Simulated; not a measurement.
# RbBi2: structure and electronic properties

This session takes RbBi2 and sets out to relax cell and atoms and compute bands, density of states and charges.

Computed with an electronic-structure code (DFT LDA, scalar-relativistic, plane waves, PAW, unless a step's input says otherwise).

**Measured values to compare with.**

RbBi₂, cubic Laves phase (Fd-3m)

In RbBi₂ the bismuth atoms form a pyrochlore network of corner-sharing, Bi–Bi bonded tetrahedra, with rubidium on a diamond network in its cavities. Rietveld refinement of time-of-flight neutron data from polycrystalline material gives a = 9.586 Å, and the lattice expands on heating [2]. Slowly cooled and quenched batches show almost no difference in Bragg structure within the instrument's resolution [2].

The width of the first peak in the neutron pair distribution function, that of the Bi–Bi contacts, gives a Debye temperature of about 165 K through a correlated Debye model [2]. This measures local relative motion and need not equal a calorimetric Debye temperature.

The compound superconducts, with Tc = 4.12 K from resistivity (transition width 0.41 K) and 4.15 K from DC susceptibility at 20 Oe (width 0.30 K) [2]. The difference lies well inside the transition widths. A rounded value of about 4 K is quoted from earlier work [1].

Photoemission from flux-grown single crystals places three Dirac points at X, at −0.45, −1 and −1.8 eV relative to the Fermi level, measured on the (111) cleaved surface [1]. A fourfold degenerate quadratic crossing, typical of the pyrochlore lattice, appears at Γ near −2 eV [1]. Spin–orbit splitting of the Bi 6p states, roughly 1 to 2 eV, is comparable to these energies, so only calculations that include it can be compared with them.

Sources

[1] "Nodal fermions in a strongly spin-orbit coupled frustrated pyrochlore superconductor" (2024, arXiv:2402.04509)
[2] "Bi kagome sublattice distortions by quenching and flux pinning in superconducting RbBi$_2$" (2021, arXiv:2110.05452)

Compared below:

From “Bi kagome sublattice distortions by quenching and flux pinning in superconducting RbBi2”, 2021, arxiv:2110.05452, for a powder of RbBi2: lattice constant a 9.586 Å.

How close the calculation comes is told below.

### Step 1. Starting point

It takes space group Fd-3m (No. 227, cubic). Conventional cell: a = 9.603 Å, b = 9.603 Å, c = 9.603 Å, α = 90.00°, β = 90.00°, γ = 90.00°. Rb (site symmetry -43m) has 12 Bi at 3.98 Å and 4 Rb at 4.16 Å in its first shell of neighbours. Bi (site symmetry -3m) has 6 Bi at 3.40 Å and 6 Rb at 3.98 Å in its first shell of neighbours.

Structure file:

```
CELL_PARAMETERS angstrom
0.00000 4.80139 4.80139
4.80139 0.00000 4.80139
4.80139 4.80139 0.00000
ATOMIC_POSITIONS crystal
Rb 0.50000 0.50000 0.50000
Rb 0.75000 0.75000 0.75000
Bi 0.62500 0.12500 0.12500
Bi 0.12500 0.12500 0.12500
Bi 0.12500 0.12500 0.62500
Bi 0.12500 0.62500 0.12500
```

Source of the structure: the Materials Project (structure only).

### Step 2. Quick check of gap, pressure and forces

Input file input.yaml:

```yaml
crystal:
  lattice:
    - [0.0, 4.8013942094, 4.8013942094]
    - [4.8013942094, 0.0, 4.8013942094]
    - [4.8013942094, 4.8013942094, 0.0]
  atoms:
    - { symbol: Rb, position: [0.5, 0.5, 0.5] }
    - { symbol: Rb, position: [0.75, 0.75, 0.75] }
    - { symbol: Bi, position: [0.625, 0.125, 0.125] }
    - { symbol: Bi, position: [0.125, 0.125, 0.125] }
    - { symbol: Bi, position: [0.125, 0.125, 0.625] }
    - { symbol: Bi, position: [0.125, 0.625, 0.125] }
basis:
  ecutwfc: 420
kpoints:
  mp_grid: { grid: [4, 4, 4] }
hamiltonian:
  xc: lda
scf:
  occupations: { method: gaussian, width: 0.1 }
output:
  forces: true
  stress: true
  eigenvalues: true
```

Command:

```console
> dft run input.yaml --threads 4 --pin off --max-ram 10240MiB --backend cpu --events-out ev --progress --plain --runs-dir out
```

The program printed (excerpt; [...] marks lines left out):

```text
Warning: RAYON_NUM_THREADS=4 ignored (pool sized by the plan → 4); use --threads N
[...]
Pseudopotentials: kind: paw
Pseudopotential: Rb, paw, valence charge 9, recommended cutoff 420 eV (normal), Rb.paw
Pseudopotential: Bi, paw, valence charge 15, recommended cutoff 420 eV (normal), Bi.paw
Functional definition: SPW92
[...]
Crystal: 6 atoms, lattice volume = 221.377 Å³
Basis set: ecut = 420 eV, 4285 PW (Γ)
Bands: 47, of which v1, the nominal top of the filled ones, is band 39 counted from 1 (38 counted from 0)
Symmetry: 48 space group operations
Space group: Fd-3m (ITA 227), of the structure as read, at distance tolerance 6.0e-5 Å
k-points: 8 of 64
[...]
SCF iter   1: F=—  HF=-54686.995720 eV  |F-HF|=—  |Δ(HF+E_count)|=         —  Δρ=4.09e-3  dr2=3.36e-2  ethr=1.77e-3  ⟨swp⟩=8.9  Hψ=1757  notcnv=0  defer=1
[...]
SCF iter   8: F=-54686.986796 eV  HF=-54686.986796 eV  |F-HF|=1.72e-9  |Δ(HF+E_count)|=   3.78e-8  Δρ=1.15e-6  dr2=3.21e-9  ethr=1.28e-10  ⟨swp⟩=11.0  Hψ=1749  notcnv=0
[...]
SCF converged after 8 iterations
Free energy (F): -54686.986796 eV
[...]
E sigma→0 (E₀):  -54686.963354 eV
Entropy (-TS):   -0.046883 eV (-7.814 meV/atom)
Fermi energy:    7.621331 eV
[...]
--- Forces (eV/Å), atoms counted from 1 ---
  atom   1  Rb     0.00000000     0.00000000     0.00000000
  atom   2  Rb     0.00000000     0.00000000    -0.00000000
  atom   3  Bi     0.00000000    -0.00000000     0.00000000
  atom   4  Bi     0.00000000    -0.00000000     0.00000000
  atom   5  Bi     0.00000000    -0.00000000     0.00000000
  atom   6  Bi     0.00000000     0.00000000     0.00000000
[...]
--- Stress (GPa, compression-positive) ---
       -1.737670       0.000000       0.000000
        0.000000      -1.737670       0.000000
       -0.000000       0.000000      -1.737670
  P = ⅓ Tr σ = -1.7377 GPa (-17.377 kbar)
--- Band table (eV; the first three rows and the last of 8) ---
[...]
```

It took 4.6 s on 4 threads of Intel Xeon at 2.50GHz (Skylake/Cascade Lake), shared host; peak memory 0.59 GiB.

The probe gives pressure -1.7 GPa, largest force 0.00 eV/Å, gap on this mesh none (metal). By this gap the next run takes a mesh of 6×6×6.

### Step 3. The relaxation

input.yaml: that of step 2 with these lines changed.

```diff
@@ -15,3 +15,3 @@
 kpoints:
-  mp_grid: { grid: [4, 4, 4] }
+  mp_grid: { grid: [6, 6, 6] }
 hamiltonian:
@@ -24 +24,6 @@
   eigenvalues: true
+relax:
+  adjacent_minimum: "off"
+  f_tol: 0.005
+  max_steps: 80
+  cell: { stress_tol: 0.05 }
```

Command:

```console
> dft run input.yaml --threads 4 --pin off --max-ram 10240MiB --backend cpu --events-out ev --progress --plain --runs-dir out
```

The program printed:

```text
Warning: RAYON_NUM_THREADS=4 ignored (pool sized by the plan → 4); use --threads N
Engine: dft, x86_64-unknown-linux-gnu
[... 4 set-up lines as earlier in the session ...]
  exchange = slater_x
  correlation = pw_c
Crystal: 6 atoms, lattice volume = 221.377 Å³
Basis set: ecut = 420 eV, 4285 PW (Γ)
Bands: 47, of which v1, the nominal top of the filled ones, is band 39 counted from 1 (38 counted from 0)
[... 2 set-up lines as earlier in the session ...]
k-points: 16 of 216
Non-local potential: Rb, projectors of the file, l = 0: 3, l = 1: 2, l = 2: 2
Non-local potential: Bi, projectors of the file, l = 0: 2, l = 1: 2, l = 2: 2, l = 3: 2
PAW form: soft (Blöchl's): semilocal exchange-correlation on the pseudo side does not see the compensation charge
PAW frozen core: Rb, regenerated for the run's functional, and the local potential with it (the file was generated under x = pbe(κ = 0.804, μ = 0.2195149727645171), c = pbe(β = 0.06672455060314922))
PAW frozen core: Bi, regenerated for the run's functional, and the local potential with it (the file was generated under x = pbe(κ = 0.804, μ = 0.2195149727645171), c = pbe(β = 0.06672455060314922))
PAW one-centre angular grid: Rb, 110 points (default); XC on 64 Gauss nodes
PAW one-centre angular grid: Bi, 590 points (default); XC on 64 Gauss nodes
Initial density: superposition of atomic densities (neutral atoms: chi_scale 0, normalization atom), corrected by the library's trained network
Initial wavefunctions: pseudopotential atomic-orbital guess
Functional: x = slater, c = lda
SCF iter   1: F=—  HF=-54687.254497 eV  |F-HF|=—  |Δ(HF+E_count)|=         —  Δρ=3.78e-3  dr2=2.33e-2  ethr=1.77e-3  ⟨swp⟩=8.6  Hψ=3523  notcnv=0  defer=1
preconditioner: auto → Resta (q_TF=auto, 2.293 Å⁻¹)  ε∞=3.2  [insulator: Δε(μ)=0.744 eV  Ē_g=9.906 eV  σ=0.100 eV  W_gap=1.00  n_scr=58 (ndim 8)  ℏωp=14.6 eV  f_vac=0.008  D(μ)=0.00/eV (n_scr^D=0)  ε∞_Penn≈3.2]
SCF iter   2: F=—  HF=-54687.249357 eV  |F-HF|=—  |Δ(HF+E_count)|=   5.14e-3  Δρ=1.81e-3  dr2=4.97e-3  ethr=2.99e-5  ⟨swp⟩=2.8  Hψ=1406  notcnv=0  defer=1
SCF iter   3: F=—  HF=-54687.248327 eV  |F-HF|=—  |Δ(HF+E_count)|=   1.03e-3  Δρ=1.81e-4  dr2=6.27e-5  ethr=6.37e-6  ⟨swp⟩=2.6  Hψ=1178  notcnv=0  defer=1
SCF iter   4: F=—  HF=-54687.248213 eV  |F-HF|=—  |Δ(HF+E_count)|=   1.14e-4  Δρ=3.07e-5  dr2=5.21e-6  ethr=8.03e-8  ⟨swp⟩=2.6  Hψ=1332  notcnv=0  defer=1
SCF iter   5: F=—  HF=-54687.248212 eV  |F-HF|=—  |Δ(HF+E_count)|=   9.57e-7  Δρ=1.00e-5  dr2=3.71e-7  ethr=6.68e-9  ⟨swp⟩=3.0  Hψ=1289  notcnv=0  defer=1
SCF iter   6: F=-54687.248212 eV  HF=-54687.248212 eV  |F-HF|=2.59e-9  |Δ(HF+E_count)|=   2.75e-8  Δρ=2.17e-6  dr2=1.38e-8  ethr=1.28e-10  ⟨swp⟩=11.0  Hψ=3765  notcnv=0
SCF 1 converged in 6 iterations: F = -54687.248212 eV  dr2 = 1.38e-8
relax step   1: F+E_penalty+E_count = -54687.24821213 eV  Δ(F+E_penalty+E_count) = +0.000e0 eV  max|allowed force component| = 2.005e-17 eV/Å  Δτ_max = 0.0000 Å  P = -2.268 GPa  Ω = 221.377 Å³  (6 SCF iters, dr2 threshold 1.00e-7 eV, accepted)
Crystal: 6 atoms, lattice volume = 207.567 Å³
Basis set: ecut = 420 eV, 4015 PW (Γ)
Initial density: handed on by an earlier stage of this run
Initial wavefunctions: those handed on with the density
iter 1 solved again at ethr=1.16e-5 eV; its pass at ethr=3.10e-3 eV (dr2=9.07e-3 eV) is discarded
SCF iter   1: F=—  HF=-54687.368069 eV  |F-HF|=—  |Δ(HF+E_count)|=         —  Δρ=1.17e-3  dr2=9.32e-3  ethr=1.16e-5  ⟨swp⟩=1.6  Hψ=4260  notcnv=0
preconditioner: auto → Resta (q_TF=auto, 2.318 Å⁻¹)  ε∞=3.2  [insulator: Δε(μ)=0.652 eV  Ē_g=10.104 eV  σ=0.100 eV  W_gap=1.00  n_scr=58 (ndim 8)  ℏωp=15.0 eV  f_vac=0.000  D(μ)=0.00/eV (n_scr^D=0)  ε∞_Penn≈3.2]
SCF iter   2: F=—  HF=-54687.365159 eV  |F-HF|=—  |Δ(HF+E_count)|=   2.91e-3  Δρ=5.42e-4  dr2=1.99e-3  ethr=1.16e-5  ⟨swp⟩=2.0  Hψ=853  notcnv=0
SCF iter   3: F=—  HF=-54687.364332 eV  |F-HF|=—  |Δ(HF+E_count)|=   8.27e-4  Δρ=1.17e-4  dr2=3.50e-5  ethr=2.55e-6  ⟨swp⟩=2.0  Hψ=910  notcnv=0
SCF iter   4: F=—  HF=-54687.364194 eV  |F-HF|=—  |Δ(HF+E_count)|=   1.37e-4  Δρ=3.20e-5  dr2=2.47e-6  ethr=4.49e-8  ⟨swp⟩=2.9  Hψ=1487  notcnv=0
SCF iter   5: F=-54687.364194 eV  HF=-54687.364194 eV  |F-HF|=6.68e-9  |Δ(HF+E_count)|=   1.54e-7  Δρ=4.97e-6  dr2=5.39e-8  ethr=7.69e-10  ⟨swp⟩=8.8  Hψ=3711  notcnv=0
SCF 2 converged in 5 iterations: F = -54687.364194 eV  dr2 = 5.39e-8
relax step   2: F+E_penalty+E_count = -54687.36419419 eV  Δ(F+E_penalty+E_count) = -1.160e-1 eV  max|allowed force component| = 6.476e-17 eV/Å  Δτ_max = 0.0000 Å  P = -0.267 GPa  Ω = 207.567 Å³  energy of the carried Pulay correction = +1.317e-3 eV  (5 SCF iters, dr2 threshold 6.00e-7 eV, accepted)
Crystal: 6 atoms, lattice volume = 205.855 Å³
iter 1 solved again at ethr=1.38e-7 eV; its pass at ethr=3.10e-3 eV (dr2=1.08e-4 eV) is discarded
SCF iter   1: F=—  HF=-54687.365659 eV  |F-HF|=—  |Δ(HF+E_count)|=         —  Δρ=1.56e-4  dr2=1.53e-4  ethr=1.38e-7  ⟨swp⟩=3.2  Hψ=3996  notcnv=0
preconditioner: auto → Resta (q_TF=auto, 2.321 Å⁻¹)  ε∞=3.2  [insulator: Δε(μ)=0.683 eV  Ē_g=10.117 eV  σ=0.100 eV  W_gap=1.00  n_scr=50 (ndim 8)  ℏωp=15.1 eV  f_vac=0.000  D(μ)=0.00/eV (n_scr^D=0)  ε∞_Penn≈3.2]
SCF iter   2: F=—  HF=-54687.365612 eV  |F-HF|=—  |Δ(HF+E_count)|=   4.71e-5  Δρ=7.25e-5  dr2=3.21e-5  ethr=1.38e-7  ⟨swp⟩=2.2  Hψ=989  notcnv=0
SCF iter   3: F=—  HF=-54687.365598 eV  |F-HF|=—  |Δ(HF+E_count)|=   1.34e-5  Δρ=1.63e-5  dr2=6.62e-7  ethr=4.11e-8  ⟨swp⟩=2.0  Hψ=914  notcnv=0
SCF iter   4: F=-54687.365598 eV  HF=-54687.365598 eV  |F-HF|=5.33e-9  |Δ(HF+E_count)|=   1.52e-7  Δρ=4.44e-6  dr2=4.55e-8  ethr=2.28e-10  ⟨swp⟩=8.2  Hψ=3722  notcnv=0
SCF 3 converged in 4 iterations: F = -54687.365598 eV  dr2 = 4.55e-8
relax step   3: F+E_penalty+E_count = -54687.36559824 eV  Δ(F+E_penalty+E_count) = -1.404e-3 eV  max|allowed force component| = 3.855e-17 eV/Å  Δτ_max = 0.0000 Å  P = +0.038 GPa  Ω = 205.855 Å³  energy of the carried Pulay correction = +1.486e-3 eV  (4 SCF iters, dr2 threshold 1.78e-7 eV, accepted)
Initial wavefunctions: pseudopotential atomic-orbital guess (no wavefunctions were taken with the density)
iter 1 solved again at ethr=3.16e-8 eV; its pass at ethr=3.10e-3 eV (dr2=2.47e-5 eV) is discarded
SCF iter   1: F=—  HF=-54687.364194 eV  |F-HF|=—  |Δ(HF+E_count)|=         —  Δρ=7.18e-5  dr2=2.03e-6  ethr=3.16e-8  ⟨swp⟩=4.1  Hψ=5906  notcnv=0
preconditioner: auto → Resta (q_TF=auto, 2.321 Å⁻¹)  ε∞=3.2  [insulator: Δε(μ)=0.688 eV  Ē_g=10.116 eV  σ=0.100 eV  W_gap=1.00  n_scr=50 (ndim 8)  ℏωp=15.1 eV  f_vac=0.000  D(μ)=0.00/eV (n_scr^D=0)  ε∞_Penn≈3.2]
SCF iter   2: F=—  HF=-54687.364052 eV  |F-HF|=—  |Δ(HF+E_count)|=   1.42e-4  Δρ=3.57e-5  dr2=4.48e-7  ethr=2.61e-9  ⟨swp⟩=2.1  Hψ=1304  notcnv=0
SCF iter   3: F=—  HF=-54687.364052 eV  |F-HF|=—  |Δ(HF+E_count)|=   1.66e-8  Δρ=4.27e-6  dr2=7.68e-9  ethr=5.74e-10  ⟨swp⟩=2.7  Hψ=1359  notcnv=0
SCF iter   4: F=—  HF=-54687.364052 eV  |F-HF|=—  |Δ(HF+E_count)|=  7.79e-10  Δρ=2.68e-7  dr2=1.39e-10  ethr=9.85e-12  ⟨swp⟩=2.0  Hψ=938  notcnv=0
SCF iter   5: F=-54687.364052 eV  HF=-54687.364052 eV  |F-HF|=1.46e-11  |Δ(HF+E_count)|=  2.18e-10  Δρ=5.64e-8  dr2=8.17e-12  ethr=1.00e-12  ⟨swp⟩=7.5  Hψ=3316  notcnv=0
SCF 4 converged in 5 iterations: F = -54687.364052 eV  dr2 = 8.17e-12
relax step   4: F+E_penalty+E_count = -54687.36405194 eV  Δ(F+E_penalty+E_count) = +1.546e-3 eV  max|allowed force component| = 3.084e-17 eV/Å  Δτ_max = 0.0000 Å  P = +0.038 GPa  Ω = 205.855 Å³  stress off target by 3.82e-2 GPa  SCF on the basis re-selected at this cell (its energy is not comparable with the rows above)  (5 SCF iters)
basis re-selected at this cell: Δ(F+E_penalty+E_count) = +1.546e-3 eV, ΔP = +0.000 GPa vs the last step (what re-selecting the basis moved, of the pressure what is left beyond the Pulay correction that the steps carried, after the strain that the cell walked since its last selection, with what the two solves' SCF thresholds leave and, on support functions, any second-order correction that the steps lacked; it is no measure of the basis error at this ecutwfc). The dense FFT grid was sized anew with the basis: this SCF ran on 45×45×45 points, the steps before it on 48×48×48, so part of this shift can come from that change (see relax.cell in the input reference). This SCF's stress stands 3.82e-2 GPa from its target on what of the cell is left free (relax.cell.stress_tol is 5.00e-2 GPa) and its largest allowed force component is 3.08e-17 eV/Å (relax.f_tol is 5.00e-3 eV/Å): within both
SCF converged after 5 iterations
Free energy (F): -54687.364052 eV
Harris-Foulkes:  -54687.364052 eV  (|F-HF|=1.46e-11)
Internal energy: -54687.364052 eV  (E = F + TS)
E sigma→0 (E₀):  -54687.364052 eV
Entropy (-TS):   -0.000000 eV (-0.000 meV/atom)
Fermi energy:    8.982873 eV
--- Per-component energies (eV) ---
  E_band       = -567.472038
  E_kinetic    = 1604.483100
  E_local      = -7604.065315  (includes V_loc(G=0)·N_el)
  E_nonlocal   = 2606.863423
  E_hartree    = 2457.874637
  E_xc         = -862.881106
  E_vxc        = -855.012004  (∫ρ·V_xc dr)
  E_paw        = -46458.406132  (= ΣΔE_a)
  E_vpaw       = -1235.488248  (= ΣTr[D̂ρ^β])
  E_aug_tail   = -0.002095  (compensation charges beyond the density's cutoff)
  E_ewald      = -6431.753543
  E_core_change = 0.522979  (= ΣΔE_core)
  E_smearing   = -0.000000  (= −TS)
  E_closure    = 0.000000  (closes the sum)
  Σ components = -54687.364052   (vs F -54687.364052, Δ=0.00e0)
--- Forces (eV/Å), atoms counted from 1 ---
  atom   1  Rb     0.00000000     0.00000000    -0.00000000
  atom   2  Rb    -0.00000000    -0.00000000     0.00000000
  atom   3  Bi     0.00000000    -0.00000000     0.00000000
  atom   4  Bi     0.00000000    -0.00000000    -0.00000000
  atom   5  Bi     0.00000000    -0.00000000    -0.00000000
  atom   6  Bi    -0.00000000    -0.00000000    -0.00000000
  max |Σ_I F_I| component: 1.85e-17 eV/Å
--- Stress (GPa, compression-positive) ---
        0.038229       0.000000       0.000000
        0.000000       0.038229       0.000000
        0.000000       0.000000       0.038229
  P = ⅓ Tr σ = 0.0382 GPa (0.382 kbar)
--- Band table (eV; the first three rows and the last of 16) ---
  k-point 0: bands = ["-18.5668", "-18.5174", "-13.7959", "-13.7073", "-13.7073", "-13.7073", "-13.6959", "-13.6959", "-13.5477", "-13.5477", "-13.5477", "-13.5032", "-13.5032", "-13.5032", "-13.4941", "-13.4941", "-13.4941", "-13.4848", "-13.4848", "-13.4003", "-13.4003", "-13.4003", "-3.8274", "-2.8140", "-2.8140", "-2.8140", "-2.6360", "-2.6360", "-2.6360", "-0.7462", "-0.7462", "-0.7462", "3.5252", "5.7071", "5.7071", "5.7071", "6.6175", "6.6175", "10.0746", "12.0393", "12.0393", "12.0393", "12.5723", "12.5723", "12.5723", "13.1713", "13.1713"]
  k-point 1: bands = ["-18.5643", "-18.5199", "-13.7841", "-13.7024", "-13.7016", "-13.7016", "-13.6828", "-13.6828", "-13.5481", "-13.5440", "-13.5440", "-13.5188", "-13.5054", "-13.5054", "-13.4978", "-13.4978", "-13.4942", "-13.4864", "-13.4864", "-13.4161", "-13.4161", "-13.4003", "-3.7851", "-2.8269", "-2.8269", "-2.8216", "-2.6251", "-2.6251", "-2.5790", "-1.0496", "-0.7690", "-0.7690", "3.9322", "5.7568", "5.8552", "5.8552", "6.7679", "6.7679", "10.4812", "11.1056", "11.1056", "12.0114", "12.0752", "12.1213", "12.7046", "12.7046", "13.0412"]
  k-point 2: bands = ["-18.5582", "-18.5258", "-13.7615", "-13.6979", "-13.6979", "-13.6810", "-13.6366", "-13.6366", "-13.5669", "-13.5426", "-13.5344", "-13.5344", "-13.5240", "-13.5240", "-13.5034", "-13.5034", "-13.4943", "-13.4881", "-13.4881", "-13.4515", "-13.4515", "-13.4003", "-3.7023", "-2.8476", "-2.8476", "-2.7383", "-2.6088", "-2.6088", "-2.4935", "-1.6409", "-0.8127", "-0.8127", "4.4751", "6.1263", "6.1263", "6.3880", "7.2986", "7.2986", "9.6512", "9.6512", "10.0374", "11.2278", "11.7866", "12.1502", "12.7870", "12.7870", "13.0652"]
  k-point 15: bands = ["-18.5420", "-18.5420", "-13.6985", "-13.6985", "-13.6607", "-13.6607", "-13.5998", "-13.5998", "-13.5806", "-13.5806", "-13.5395", "-13.5395", "-13.5281", "-13.5281", "-13.5071", "-13.5071", "-13.5027", "-13.5027", "-13.4889", "-13.4889", "-13.4547", "-13.4547", "-3.2304", "-3.2304", "-2.8134", "-2.8134", "-2.5764", "-2.5764", "-2.2797", "-2.2797", "-0.8592", "-0.8592", "5.8036", "5.8036", "6.8466", "6.8466", "8.0920", "8.0920", "8.4232", "8.4232", "9.8946", "9.8946", "11.8874", "11.8874", "12.5679", "12.5679", "12.9527"]
--- Relaxed structure (3 steps of the walk, 3 accepted, 1 SCFs on fresh bases) ---
  F+E_penalty+E_count = -54687.36405194 eV   max|allowed force component| = 3.084e-17 eV/Å   (the final SCF, on the basis selected at the relaxed cell)
  cell:  # Å, volume = 205.8554 Å³
    - [-3.0572232197373543e-34, 4.686451345268881, 4.686451345268881]
    - [4.686451345268881, -5.22275633371798e-34, 4.686451345268881]
    - [4.686451345268881, 4.686451345268881, 1.910764512335846e-34]
  atoms:
    - { symbol: Rb, position: [0.5, 0.5, 0.5] }
    - { symbol: Rb, position: [0.7499999999999999, 0.7499999999999999, 0.7499999999999999] }
    - { symbol: Bi, position: [0.625, 0.125, 0.125] }
    - { symbol: Bi, position: [0.125, 0.125, 0.125] }
    - { symbol: Bi, position: [0.125, 0.125, 0.625] }
    - { symbol: Bi, position: [0.125, 0.625, 0.125] }
```

It took 26 s on 4 threads of Intel Xeon at 2.50GHz (Skylake/Cascade Lake), shared host; peak memory 0.66 GiB.

Relaxation path:

| step | E - E(step 1) (eV/cell) | largest force component (eV/Å) | pressure (GPa) | volume (Å³) |
| --- | --- | --- | --- | --- |
| 1 | 0.0000 | 0.0000 | -2.27 | 221.38 |
| 2 | -0.1160 | 0.0000 | -0.27 | 207.57 |
| 3 | -0.1174 | 0.0000 | 0.04 | 205.86 |
| 4 | -0.1158 | 0.0000 | 0.04 | 205.86 |

Step 1 is the start. Step 4 repeats the geometry before it on a plane-wave basis chosen anew for that cell, so its energy need not be comparable with the rows above.

Lengths and angles in the start's conventional setting:

|  | before | after | change |
| --- | --- | --- | --- |
| a (Å) | 9.603 | 9.373 | -2.4 % |
| b (Å) | 9.603 | 9.373 | -2.4 % |
| c (Å) | 9.603 | 9.373 | -2.4 % |
| volume (Å³/atom) | 36.90 | 34.31 | -7.0 % |
| shortest distance (Å) | 3.395 | 3.314 | -2.4 % |
| space group (0.01 Å) | Fd-3m | Fd-3m | same |

The run keeps the 48 symmetry operations of the start, so it could not have lowered the symmetry.

(Continued in part 2 of 2.)
